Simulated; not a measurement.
# In3Pt2: a trial structure relaxed

Where does In3Pt2 go from the start given, structure listed in a database for this formula (P-3m1, No. 164)?

Computed with an electronic-structure code (DFT PBE, scalar-relativistic, plane waves, PAW, unless a step's input says otherwise).

### Step 1. Starting point

Symmetry: P-3m1, No. 164, trigonal system. The conventional cell has a = 4.572 Å, b = 4.572 Å, c = 5.576 Å, α = 90.00°, β = 90.00°, γ = 120.00°. In (site symmetry -3m) is surrounded by 6 Pt at 2.79 Å. Around In (site symmetry 3m) lie 5 Pt at 2.72 to 2.86 Å. Pt (site symmetry 3m) has 8 In at 2.72 to 2.86 Å as nearest neighbours.

Structure file:

```
In Pt
1.0
     4.57226    0.00000    0.00000
    -2.28613    3.95969    0.00000
     0.00000    0.00000    5.57638
In Pt
3 2
Direct
  0.00000 0.00000 0.00000
  0.66667 0.33333 0.34967
  0.33333 0.66667 0.65033
  0.66667 0.33333 0.83717
  0.33333 0.66667 0.16283
```

### Step 2. Quick check of gap, pressure and forces

File input.yaml:

```yaml
crystal:
  lattice:
    - [4.5722574068, 0.0, 0.0]
    - [-2.2861287034, 3.9596910669, 0.0]
    - [0.0, 0.0, 5.57637613]
  atoms:
    - { symbol: In, position: [0.0, 0.0, 0.0] }
    - { symbol: In, position: [0.66666667, 0.33333333, 0.34967418] }
    - { symbol: In, position: [0.33333333, 0.66666667, 0.65032582] }
    - { symbol: Pt, position: [0.66666667, 0.33333333, 0.83717036] }
    - { symbol: Pt, position: [0.33333333, 0.66666667, 0.16282964] }
basis:
  ecutwfc: 420
kpoints:
  mp_grid: { grid: [6, 6, 4] }
hamiltonian:
  xc: pbe
scf:
  occupations: { method: gaussian, width: 0.1 }
  lower_state_search: "off"
output:
  forces: true
  stress: true
  eigenvalues: true
```

Command:

```sh
$ dft run input.yaml --threads 1 --pin off --max-ram 2560MiB --backend cpu --events-out ev --progress --plain --runs-dir out
```

What it wrote, cut to the lines that bear on the results:

```text
Warning: RAYON_NUM_THREADS=1 ignored (pool sized by the plan → 1); use --threads N
[...]
Pseudopotentials: kind: paw
Pseudopotential: In, paw, valence charge 13, recommended cutoff 420 eV (normal), In.paw
Pseudopotential: Pt, paw, valence charge 18, recommended cutoff 420 eV (normal), Pt.paw
Functional definition: PBE
[...]
Crystal: 5 atoms, lattice volume = 100.959 Å³
Basis set: ecut = 420 eV, 1993 PW (Γ), exchange–correlation on 64×64×80 points (8 copies of the dense FFT grid, shifted against one another)
Bands: 45, of which v1, the nominal top of the filled ones, is band 38 counted from 1 (37 counted from 0)
Symmetry: 12 space group operations
Space group: P-3m1 (ITA 164), of the structure as read, at distance tolerance 4.7e-5 Å
k-points: 24 of 144
[...]
SCF iter   1: F=—  HF=-41841.901922 eV  |F-HF|=—  |Δ(HF+E_count)|=         —  Δρ=2.21e-3  dr2=3.50e-3  ethr=1.77e-3  ⟨swp⟩=6.7  Hψ=4115  notcnv=0  defer=1
[...]
SCF iter   6: F=-41841.902676 eV  HF=-41841.902676 eV  |F-HF|=1.68e-8  |Δ(HF+E_count)|=   4.89e-7  Δρ=6.29e-6  dr2=3.90e-8  ethr=1.33e-10  ⟨swp⟩=8.0  Hψ=4471  notcnv=0
[...]
SCF converged after 6 iterations
Free energy (F): -41841.902676 eV
[...]
E sigma→0 (E₀):  -41841.900995 eV
Entropy (-TS):   -0.003361 eV (-0.672 meV/atom)
Fermi energy:    15.240644 eV
[...]
--- Forces (eV/Å), atoms counted from 1 ---
  atom   1  In     0.00000000     0.00000000     0.00000000
  atom   2  In     0.00000000     0.00000000    -0.01396842
  atom   3  In    -0.00000000    -0.00000000     0.01396842
  atom   4  Pt     0.00000000    -0.00000000     0.04689624
  atom   5  Pt     0.00000000     0.00000000    -0.04689624
[...]
--- Stress (GPa, compression-positive) ---
        4.021952      -0.000000       0.000000
        0.000000       4.021952       0.000000
        0.000000       0.000000       2.425618
  P = ⅓ Tr σ = 3.4898 GPa (34.898 kbar)
--- Band table (eV; the first three rows and the last of 24) ---
[...]
```

It took 4.3 s on 1 thread of Intel Xeon Platinum 8488C (Sapphire Rapids), shared host; peak memory 0.44 GiB.

Read-out: pressure 3.5 GPa, largest force 0.05 eV/Å, gap on this mesh none (metal). By this gap the next run takes a mesh of 12×12×8.

### Step 3. Relaxing cell and atoms

input.yaml, as its differences from that of step 2:

```diff
@@ -14,3 +14,3 @@
 kpoints:
-  mp_grid: { grid: [6, 6, 4] }
+  mp_grid: { grid: [12, 12, 8] }
 hamiltonian:
@@ -19,3 +19,2 @@
   occupations: { method: gaussian, width: 0.1 }
-  lower_state_search: "off"
 output:
@@ -24 +23,6 @@
   eigenvalues: true
+relax:
+  adjacent_minimum: "off"
+  f_tol: 0.01
+  max_steps: 80
+  cell: { stress_tol: 0.05 }
```

Command:

```sh
$ dft run input.yaml --threads 1 --pin off --max-ram 2560MiB --backend cpu --events-out ev --progress --plain --runs-dir out
```

What it wrote:

```text
Warning: RAYON_NUM_THREADS=1 ignored (pool sized by the plan → 1); use --threads N
Engine: dft, x86_64-unknown-linux-gnu
[... 4 set-up lines as earlier in the session ...]
  parameter kappa = 0.804
  parameter beta = 0.06672455060314922
  exchange = pbe_x(kappa = kappa, mu = beta*pi^2/3)
  correlation = pbe_c(beta = beta)
Crystal: 5 atoms, lattice volume = 100.959 Å³
Basis set: ecut = 420 eV, 1993 PW (Γ), exchange–correlation on 64×64×80 points (8 copies of the dense FFT grid, shifted against one another)
Bands: 45, of which v1, the nominal top of the filled ones, is band 38 counted from 1 (37 counted from 0)
[... 2 set-up lines as earlier in the session ...]
k-points: 131 of 1152
Non-local potential: In, projectors of the file, l = 0: 2, l = 1: 2, l = 2: 2, l = 3: 2
Non-local potential: Pt, projectors of the file, l = 0: 3, l = 1: 2, l = 2: 2, l = 3: 1
PAW form: soft (Blöchl's): semilocal exchange-correlation on the pseudo side does not see the compensation charge
PAW one-centre angular grid: In, 590 points (default); XC on 64 Gauss nodes
PAW one-centre angular grid: Pt, 590 points (default); XC on 64 Gauss nodes
Initial density: superposition of atomic densities (neutral atoms: chi_scale 0, normalization atom), corrected by the library's trained network
Initial wavefunctions: pseudopotential atomic-orbital guess
Functional: x = pbe(κ = 0.804, μ = 0.2195149727645171), c = pbe(β = 0.06672455060314922)
SCF iter   1: F=—  HF=-41841.865311 eV  |F-HF|=—  |Δ(HF+E_count)|=         —  Δρ=2.23e-3  dr2=2.35e-3  ethr=1.77e-3  ⟨swp⟩=6.8  Hψ=22575  notcnv=0  defer=8
preconditioner: auto → LDOS  [metal: Δε(μ)=0.005 eV  Ē_g=13.244 eV  σ=0.100 eV  W_gap=0.03  n_scr=22 (ndim 8)  ℏωp=28.4 eV  f_vac=0.032  D(μ)=1.61/eV (n_scr^D=8)  β→1.0]
SCF iter   2: F=—  HF=-41841.866549 eV  |F-HF|=—  |Δ(HF+E_count)|=   1.24e-3  Δρ=9.60e-4  dr2=1.31e-3  ethr=3.13e-6  ⟨swp⟩=2.3  Hψ=11203  notcnv=0  defer=18
SCF iter   3: F=—  HF=-41841.866176 eV  |F-HF|=—  |Δ(HF+E_count)|=   3.73e-4  Δρ=2.94e-4  dr2=1.42e-4  ethr=1.75e-6  ⟨swp⟩=2.0  Hψ=9450  notcnv=0  defer=18
SCF iter   4: F=—  HF=-41841.866149 eV  |F-HF|=—  |Δ(HF+E_count)|=   2.69e-5  Δρ=8.85e-5  dr2=6.20e-6  ethr=1.90e-7  ⟨swp⟩=2.0  Hψ=9464  notcnv=0  defer=18
SCF iter   5: F=—  HF=-41841.866148 eV  |F-HF|=—  |Δ(HF+E_count)|=   1.22e-6  Δρ=1.52e-5  dr2=1.64e-7  ethr=8.26e-9  ⟨swp⟩=2.0  Hψ=9674  notcnv=0  defer=18
SCF iter   6: F=-41841.866148 eV  HF=-41841.866148 eV  |F-HF|=1.06e-8  |Δ(HF+E_count)|=   2.19e-7  Δρ=3.30e-6  dr2=8.68e-9  ethr=1.33e-10  ⟨swp⟩=8.4  Hψ=24098  notcnv=0
SCF 1 converged in 6 iterations: F = -41841.866148 eV  dr2 = 8.68e-9
relax step   1: F+E_penalty+E_count = -41841.86614814 eV  Δ(F+E_penalty+E_count) = +0.000e0 eV  max|allowed force component| = 3.873e-2 eV/Å  Δτ_max = 0.0000 Å  P = +3.386 GPa  Ω = 100.959 Å³  (6 SCF iters, dr2 threshold 1.00e-7 eV, accepted)
Crystal: 5 atoms, lattice volume = 109.186 Å³
Basis set: ecut = 420 eV, 2149 PW (Γ), exchange–correlation on 64×64×80 points (8 copies of the dense FFT grid, shifted against one another)
Initial density: handed on by an earlier stage of this run
Initial wavefunctions: those handed on with the density
iter 1 solved again at ethr=1.41e-4 eV; its pass at ethr=3.10e-3 eV (dr2=1.06e-1 eV) is discarded
SCF iter   1: F=—  HF=-41841.828683 eV  |F-HF|=—  |Δ(HF+E_count)|=         —  Δρ=7.44e-3  dr2=1.07e-1  ethr=1.41e-4  ⟨swp⟩=1.1  Hψ=30334  notcnv=0
preconditioner: auto → LDOS  [metal: Δε(μ)=0.002 eV  Ē_g=12.768 eV  σ=0.100 eV  W_gap=0.01  n_scr=22 (ndim 8)  ℏωp=27.3 eV  f_vac=0.040  D(μ)=1.73/eV (n_scr^D=8)  β→1.0]
SCF iter   2: F=—  HF=-41841.824468 eV  |F-HF|=—  |Δ(HF+E_count)|=   4.21e-3  Δρ=6.72e-3  dr2=7.54e-2  ethr=1.41e-4  ⟨swp⟩=2.0  Hψ=8733  notcnv=0  defer=1
SCF iter   3: F=—  HF=-41841.810327 eV  |F-HF|=—  |Δ(HF+E_count)|=   1.41e-2  Δρ=7.09e-4  dr2=9.08e-4  ethr=1.01e-4  ⟨swp⟩=2.0  Hψ=8302  notcnv=0  defer=15
SCF iter   4: F=—  HF=-41841.810234 eV  |F-HF|=—  |Δ(HF+E_count)|=   9.31e-5  Δρ=1.67e-4  dr2=4.13e-5  ethr=1.21e-6  ⟨swp⟩=2.9  Hψ=10191  notcnv=0  defer=15
SCF iter   5: F=—  HF=-41841.810234 eV  |F-HF|=—  |Δ(HF+E_count)|=   9.53e-8  Δρ=5.30e-5  dr2=3.28e-6  ethr=5.50e-8  ⟨swp⟩=2.0  Hψ=9442  notcnv=0  defer=15
SCF iter   6: F=-41841.810235 eV  HF=-41841.810235 eV  |F-HF|=3.17e-9  |Δ(HF+E_count)|=   1.17e-6  Δρ=1.23e-5  dr2=1.88e-7  ethr=6.67e-10  ⟨swp⟩=8.8  Hψ=26061  notcnv=0
SCF 2 converged in 6 iterations: F = -41841.810235 eV  dr2 = 1.88e-7
relax step   2: F+E_penalty+E_count = -41841.81023490 eV  Δ(F+E_penalty+E_count) = +5.591e-2 eV  max|allowed force component| = 8.565e-2 eV/Å  Δτ_max = 0.0029 Å  P = -4.684 GPa  Ω = 109.186 Å³  energy of the carried Pulay correction = -3.707e-3 eV  (6 SCF iters, dr2 threshold 5.00e-7 eV, rejected (line search))
Crystal: 5 atoms, lattice volume = 104.266 Å³
Basis set: ecut = 420 eV, 2029 PW (Γ), exchange–correlation on 64×64×80 points (8 copies of the dense FFT grid, shifted against one another)
iter 1 solved again at ethr=4.13e-5 eV; its pass at ethr=3.10e-3 eV (dr2=3.09e-2 eV) is discarded
SCF iter   1: F=—  HF=-41841.900061 eV  |F-HF|=—  |Δ(HF+E_count)|=         —  Δρ=4.33e-3  dr2=3.26e-2  ethr=4.13e-5  ⟨swp⟩=1.0  Hψ=26746  notcnv=0
preconditioner: auto → LDOS  [metal: Δε(μ)=0.009 eV  Ē_g=13.040 eV  σ=0.100 eV  W_gap=0.05  n_scr=22 (ndim 8)  ℏωp=27.9 eV  f_vac=0.033  D(μ)=1.68/eV (n_scr^D=8)  β→1.0]
SCF iter   2: F=—  HF=-41841.898739 eV  |F-HF|=—  |Δ(HF+E_count)|=   1.32e-3  Δρ=3.81e-3  dr2=2.24e-2  ethr=4.13e-5  ⟨swp⟩=2.0  Hψ=8186  notcnv=0
SCF iter   3: F=—  HF=-41841.894305 eV  |F-HF|=—  |Δ(HF+E_count)|=   4.43e-3  Δρ=3.69e-4  dr2=2.16e-4  ethr=2.98e-5  ⟨swp⟩=2.0  Hψ=7425  notcnv=0
SCF iter   4: F=—  HF=-41841.894289 eV  |F-HF|=—  |Δ(HF+E_count)|=   1.62e-5  Δρ=1.04e-4  dr2=1.60e-5  ethr=2.87e-7  ⟨swp⟩=2.6  Hψ=10237  notcnv=0
SCF iter   5: F=—  HF=-41841.894291 eV  |F-HF|=—  |Δ(HF+E_count)|=   2.27e-6  Δρ=3.16e-5  dr2=9.89e-7  ethr=2.14e-8  ⟨swp⟩=2.0  Hψ=9650  notcnv=0
SCF iter   6: F=—  HF=-41841.894291 eV  |F-HF|=—  |Δ(HF+E_count)|=   4.21e-7  Δρ=7.40e-6  dr2=5.91e-8  ethr=1.32e-9  ⟨swp⟩=2.0  Hψ=8983  notcnv=0
SCF iter   7: F=—  HF=-41841.894291 eV  |F-HF|=—  |Δ(HF+E_count)|=   2.17e-8  Δρ=1.64e-6  dr2=3.30e-9  ethr=7.88e-11  ⟨swp⟩=2.0  Hψ=9644  notcnv=0
SCF iter   8: F=—  HF=-41841.894291 eV  |F-HF|=—  |Δ(HF+E_count)|=   3.38e-9  Δρ=3.64e-7  dr2=1.09e-10  ethr=4.40e-12  ⟨swp⟩=2.0  Hψ=9587  notcnv=0
SCF iter   9: F=-41841.894291 eV  HF=-41841.894291 eV  |F-HF|=7.28e-12  |Δ(HF+E_count)|=  1.09e-10  Δρ=6.54e-8  dr2=2.94e-12  ethr=1.00e-12  ⟨swp⟩=5.0  Hψ=20983  notcnv=0
SCF 3 converged in 9 iterations: F = -41841.894291 eV  dr2 = 2.94e-12
relax step   3: F+E_penalty+E_count = -41841.89429127 eV  Δ(F+E_penalty+E_count) = -2.814e-2 eV  max|allowed force component| = 1.665e-2 eV/Å  Δτ_max = 0.0021 Å  P = -0.386 GPa  Ω = 104.266 Å³  energy of the carried Pulay correction = -1.526e-3 eV  (9 SCF iters, accepted)
Crystal: 5 atoms, lattice volume = 103.910 Å³
iter 1 solved again at ethr=1.89e-7 eV; its pass at ethr=3.10e-3 eV (dr2=1.42e-4 eV) is discarded
SCF iter   1: F=—  HF=-41841.894948 eV  |F-HF|=—  |Δ(HF+E_count)|=         —  Δρ=3.63e-4  dr2=1.59e-4  ethr=1.89e-7  ⟨swp⟩=2.9  Hψ=26285  notcnv=0
preconditioner: auto → LDOS  [metal: Δε(μ)=0.006 eV  Ē_g=13.061 eV  σ=0.100 eV  W_gap=0.04  n_scr=22 (ndim 8)  ℏωp=28.0 eV  f_vac=0.034  D(μ)=1.65/eV (n_scr^D=8)  β→1.0]
SCF iter   2: F=—  HF=-41841.894942 eV  |F-HF|=—  |Δ(HF+E_count)|=   5.91e-6  Δρ=2.89e-4  dr2=1.11e-4  ethr=1.89e-7  ⟨swp⟩=2.0  Hψ=10539  notcnv=0
SCF iter   3: F=—  HF=-41841.894917 eV  |F-HF|=—  |Δ(HF+E_count)|=   2.52e-5  Δρ=3.07e-5  dr2=1.05e-6  ethr=1.48e-7  ⟨swp⟩=2.6  Hψ=9415  notcnv=0
SCF iter   4: F=-41841.894917 eV  HF=-41841.894917 eV  |F-HF|=6.32e-9  |Δ(HF+E_count)|=   8.46e-8  Δρ=6.12e-6  dr2=2.66e-8  ethr=6.52e-10  ⟨swp⟩=5.4  Hψ=22218  notcnv=0
SCF 4 converged in 4 iterations: F = -41841.894917 eV  dr2 = 2.66e-8
relax step   4: F+E_penalty+E_count = -41841.89491667 eV  Δ(F+E_penalty+E_count) = -6.254e-4 eV  max|allowed force component| = 2.034e-2 eV/Å  Δτ_max = 0.0021 Å  P = -0.000 GPa  Ω = 103.910 Å³  energy of the carried Pulay correction = -1.364e-3 eV  (4 SCF iters, dr2 threshold 4.89e-7 eV, accepted)
Crystal: 5 atoms, lattice volume = 103.897 Å³
iter 1 solved again at ethr=1.02e-7 eV; its pass at ethr=3.10e-3 eV (dr2=7.67e-5 eV) is discarded
SCF iter   1: F=—  HF=-41841.894997 eV  |F-HF|=—  |Δ(HF+E_count)|=         —  Δρ=2.94e-4  dr2=8.13e-5  ethr=1.02e-7  ⟨swp⟩=2.2  Hψ=23327  notcnv=0
preconditioner: auto → LDOS  [metal: Δε(μ)=0.007 eV  Ē_g=13.061 eV  σ=0.100 eV  W_gap=0.04  n_scr=22 (ndim 8)  ℏωp=28.0 eV  f_vac=0.034  D(μ)=1.64/eV (n_scr^D=8)  β→1.0]
SCF iter   2: F=—  HF=-41841.895019 eV  |F-HF|=—  |Δ(HF+E_count)|=   2.22e-5  Δρ=2.39e-4  dr2=1.38e-4  ethr=1.02e-7  ⟨swp⟩=2.0  Hψ=10550  notcnv=0
SCF iter   3: F=—  HF=-41841.894979 eV  |F-HF|=—  |Δ(HF+E_count)|=   3.99e-5  Δρ=1.93e-5  dr2=8.83e-7  ethr=1.02e-7  ⟨swp⟩=2.0  Hψ=10177  notcnv=0
SCF iter   4: F=—  HF=-41841.894977 eV  |F-HF|=—  |Δ(HF+E_count)|=   2.54e-6  Δρ=3.64e-6  dr2=1.42e-8  ethr=3.45e-11  ⟨swp⟩=3.7  Hψ=27546  notcnv=0
SCF iter   5: F=-41841.894977 eV  HF=-41841.894977 eV  |F-HF|=1.61e-9  |Δ(HF+E_count)|=   3.70e-9  Δρ=1.43e-6  dr2=1.79e-9  ethr=1.89e-11  ⟨swp⟩=2.0  Hψ=21070  notcnv=0
SCF 5 converged in 5 iterations: F = -41841.894977 eV  dr2 = 1.79e-9
relax step   5: F+E_penalty+E_count = -41841.89497692 eV  Δ(F+E_penalty+E_count) = -6.025e-5 eV  max|allowed force component| = 6.859e-4 eV/Å  Δτ_max = 0.0029 Å  P = +0.000 GPa  Ω = 103.897 Å³  energy of the carried Pulay correction = -1.358e-3 eV  (5 SCF iters, dr2 threshold 2.59e-8 eV, accepted)
Initial wavefunctions: pseudopotential atomic-orbital guess (no wavefunctions were taken with the density)
iter 1 solved again at ethr=3.53e-8 eV; its pass at ethr=3.10e-3 eV (dr2=2.65e-5 eV) is discarded
SCF iter   1: F=—  HF=-41841.896237 eV  |F-HF|=—  |Δ(HF+E_count)|=         —  Δρ=8.64e-5  dr2=9.23e-7  ethr=3.53e-8  ⟨swp⟩=3.6  Hψ=39076  notcnv=0
SCF iter   2: F=—  HF=-41841.896269 eV  |F-HF|=—  |Δ(HF+E_count)|=   3.26e-5  Δρ=2.41e-5  dr2=3.89e-7  ethr=1.23e-9  ⟨swp⟩=2.0  Hψ=10796  notcnv=0
SCF iter   3: F=—  HF=-41841.896269 eV  |F-HF|=—  |Δ(HF+E_count)|=   2.21e-7  Δρ=6.36e-6  dr2=2.59e-8  ethr=5.19e-10  ⟨swp⟩=2.1  Hψ=9850  notcnv=0
SCF iter   4: F=—  HF=-41841.896269 eV  |F-HF|=—  |Δ(HF+E_count)|=   2.69e-8  Δρ=8.81e-7  dr2=4.37e-10  ethr=3.45e-11  ⟨swp⟩=2.0  Hψ=8370  notcnv=0
SCF iter   5: F=-41841.896269 eV  HF=-41841.896269 eV  |F-HF|=1.46e-11  |Δ(HF+E_count)|=   1.27e-9  Δρ=9.62e-8  dr2=5.69e-12  ethr=1.00e-12  ⟨swp⟩=5.5  Hψ=22049  notcnv=0
SCF 6 converged in 5 iterations: F = -41841.896269 eV  dr2 = 5.69e-12
relax step   6: F+E_penalty+E_count = -41841.89626898 eV  Δ(F+E_penalty+E_count) = -1.292e-3 eV  max|allowed force component| = 7.692e-4 eV/Å  Δτ_max = 0.0000 Å  P = -0.008 GPa  Ω = 103.897 Å³  stress off target by 2.18e-2 GPa  SCF on the basis re-selected at this cell (its energy is not comparable with the rows above)  (5 SCF iters)
basis re-selected at this cell: Δ(F+E_penalty+E_count) = -1.292e-3 eV, ΔP = -0.009 GPa vs the last step (what re-selecting the basis moved, of the pressure what is left beyond the Pulay correction that the steps carried, after the strain that the cell walked since its last selection, with what the two solves' SCF thresholds leave and, on support functions, any second-order correction that the steps lacked; it is no measure of the basis error at this ecutwfc). This SCF's stress stands 2.18e-2 GPa from its target on what of the cell is left free (relax.cell.stress_tol is 5.00e-2 GPa) and its largest allowed force component is 7.69e-4 eV/Å (relax.f_tol is 1.00e-2 eV/Å): within both
SCF converged after 5 iterations
Free energy (F): -41841.896269 eV
Harris-Foulkes:  -41841.896269 eV  (|F-HF|=1.46e-11)
Internal energy: -41841.888051 eV  (E = F + TS)
E sigma→0 (E₀):  -41841.892160 eV
Entropy (-TS):   -0.008218 eV (-1.644 meV/atom)
Fermi energy:    14.561985 eV
--- Per-component energies (eV) ---
  E_band       = -480.808965
  E_kinetic    = 2008.712045
  E_local      = -7462.673322  (includes V_loc(G=0)·N_el)
  E_nonlocal   = 1502.009563
  E_hartree    = 2934.874863
  E_xc         = -1170.284382
  E_vxc        = -905.024896  (∫ρ·V_xc dr)
  E_paw        = -31376.688514  (= ΣΔE_a)
  E_vpaw       = -1493.582685  (= ΣTr[D̂ρ^β])
  E_aug_tail   = 0.000479  (compensation charges beyond the density's cutoff)
  E_ewald      = -8277.838782
  E_smearing   = -0.008218  (= −TS)
  E_closure    = -0.000000  (closes the sum)
  Σ components = -41841.896269   (vs F -41841.896269, Δ=0.00e0)
--- Forces (eV/Å), atoms counted from 1 ---
  atom   1  In     0.00000000    -0.00000000     0.00000000
  atom   2  In     0.00000000     0.00000000    -0.00041153
  atom   3  In    -0.00000000    -0.00000000     0.00041153
  atom   4  Pt    -0.00000000    -0.00000000    -0.00076919
  atom   5  Pt     0.00000000     0.00000000     0.00076919
  max |Σ_I F_I| component: 9.25e-18 eV/Å
--- Stress (GPa, compression-positive) ---
       -0.021831       0.000000       0.000000
        0.000000      -0.021831       0.000000
       -0.000000      -0.000000       0.018354
  P = ⅓ Tr σ = -0.0084 GPa (-0.084 kbar)
--- Band table (eV; the first three rows and the last of 131) ---
  k-point 0: bands = ["-83.7737", "-83.7721", "-38.0544", "-38.0373", "-38.0196", "-38.0196", "-38.0008", "-38.0008", "-0.3489", "-0.3489", "-0.1847", "-0.1734", "-0.1419", "-0.1419", "-0.1222", "-0.1222", "0.0379", "0.0379", "0.0780", "0.1207", "0.1207", "0.1694", "0.1694", "4.4208", "8.3769", "9.1206", "10.0698", "10.0698", "10.8306", "10.8306", "11.4878", "11.4878", "12.3095", "12.3095", "12.7882", "13.0296", "16.2054", "16.2054", "16.4615", "16.5696", "18.1802", "18.1802", "19.2112", "19.4882", "19.4882"]
  k-point 1: bands = ["-83.7737", "-83.7721", "-38.0544", "-38.0374", "-38.0196", "-38.0196", "-38.0008", "-38.0008", "-0.3386", "-0.3386", "-0.1995", "-0.1608", "-0.1608", "-0.1432", "-0.0996", "-0.0996", "0.0081", "0.0081", "0.0790", "0.1062", "0.1062", "0.2019", "0.2019", "4.5006", "8.0173", "9.3215", "10.0317", "10.0317", "10.8029", "10.8029", "11.5432", "11.5432", "12.2042", "12.3112", "12.3112", "13.8323", "16.1055", "16.2925", "16.2925", "16.9008", "18.2053", "18.2053", "18.8572", "19.4241", "19.4241"]
  k-point 2: bands = ["-83.7737", "-83.7721", "-38.0545", "-38.0376", "-38.0196", "-38.0196", "-38.0008", "-38.0008", "-0.3087", "-0.3087", "-0.2066", "-0.1811", "-0.1811", "-0.0973", "-0.0698", "-0.0698", "-0.0565", "-0.0565", "0.0796", "0.0922", "0.0922", "0.2459", "0.2459", "4.7347", "7.3514", "9.5790", "9.9481", "9.9481", "10.7380", "10.7380", "11.6819", "11.6819", "11.7555", "12.2990", "12.2990", "14.6942", "15.8557", "16.5314", "16.5314", "17.3372", "18.2757", "18.2757", "18.2997", "19.2696", "19.2696"]
  k-point 130: bands = ["-83.7729", "-83.7729", "-38.0496", "-38.0496", "-38.0226", "-38.0070", "-38.0070", "-37.9983", "-0.1849", "-0.1849", "-0.1823", "-0.1450", "-0.1450", "-0.1266", "-0.0628", "-0.0628", "-0.0567", "0.0252", "0.0506", "0.0506", "0.0657", "0.0657", "0.1389", "8.1179", "8.5967", "8.5967", "8.9557", "8.9557", "10.2053", "10.8911", "10.8911", "10.8975", "11.6821", "12.1057", "12.1057", "12.5304", "12.5304", "12.5323", "14.5439", "20.1117", "20.1117", "20.1336", "21.1292", "21.1292", "21.2244"]
--- Relaxed structure (5 steps of the walk, 4 accepted, 1 SCFs on fresh bases) ---
  F+E_penalty+E_count = -41841.89626898 eV   max|allowed force component| = 7.692e-4 eV/Å   (the final SCF, on the basis selected at the relaxed cell)
  cell:  # Å, volume = 103.8973 Å³
    - [4.622415133164515, -1.2103281099473651e-32, 1.0471101033136813e-17]
    - [-2.3112075665822576, 4.003128932158099, -5.235550516568407e-18]
    - [1.2770671609473636e-17, 7.697785543584603e-33, 5.614820363589937]
  atoms:
    - { symbol: In, position: [1.81530265948794e-34, 8.106398166931372e-37, -1.5554218685539128e-20] }
    - { symbol: In, position: [0.6666666666666665, 0.33333333333333326, 0.3494357741582685] }
    - { symbol: In, position: [0.33333333333333326, 0.6666666666666665, 0.6505642258417316] }
    - { symbol: Pt, position: [0.6666666666666665, 0.33333333333333326, 0.8380040965623253] }
    - { symbol: Pt, position: [0.33333333333333326, 0.6666666666666665, 0.16199590343767464] }
```

Wall time 2.6 min (1 thread of Intel Xeon Platinum 8488C (Sapphire Rapids), shared host); peak memory 0.72 GiB.

The steps of the relaxation:

```csv
step,energy from step 1 (eV/cell),largest force component (eV/Å),pressure (GPa),volume (Å³)
1,0.0000,0.0387,3.39,100.96
2,0.0559,0.0857,-4.68,109.19
3,-0.0281,0.0167,-0.39,104.27
4,-0.0288,0.0203,0.00,103.91
5,-0.0288,0.0007,0.00,103.90
6,-0.0301,0.0008,-0.01,103.90
```

Step 1 is the start. Step 6 repeats the geometry before it on a plane-wave basis chosen anew for that cell, so its energy need not be comparable with the rows above. Step 2 was tried and not accepted.

|  | before | after | change |
| --- | --- | --- | --- |
| a (Å) | 4.572 | 4.622 | +1.1 % |
| b (Å) | 4.572 | 4.622 | +1.1 % |
| c (Å) | 5.576 | 5.615 | +0.7 % |
| volume (Å³/atom) | 20.19 | 20.78 | +2.9 % |
| shortest distance (Å) | 2.718 | 2.743 | +0.9 % |
| space group (0.01 Å) | P-3m1 | P-3m1 | same |

The run keeps the 12 symmetry operations of the start, so it could not have lowered the symmetry.

[end of part 1 of 2]
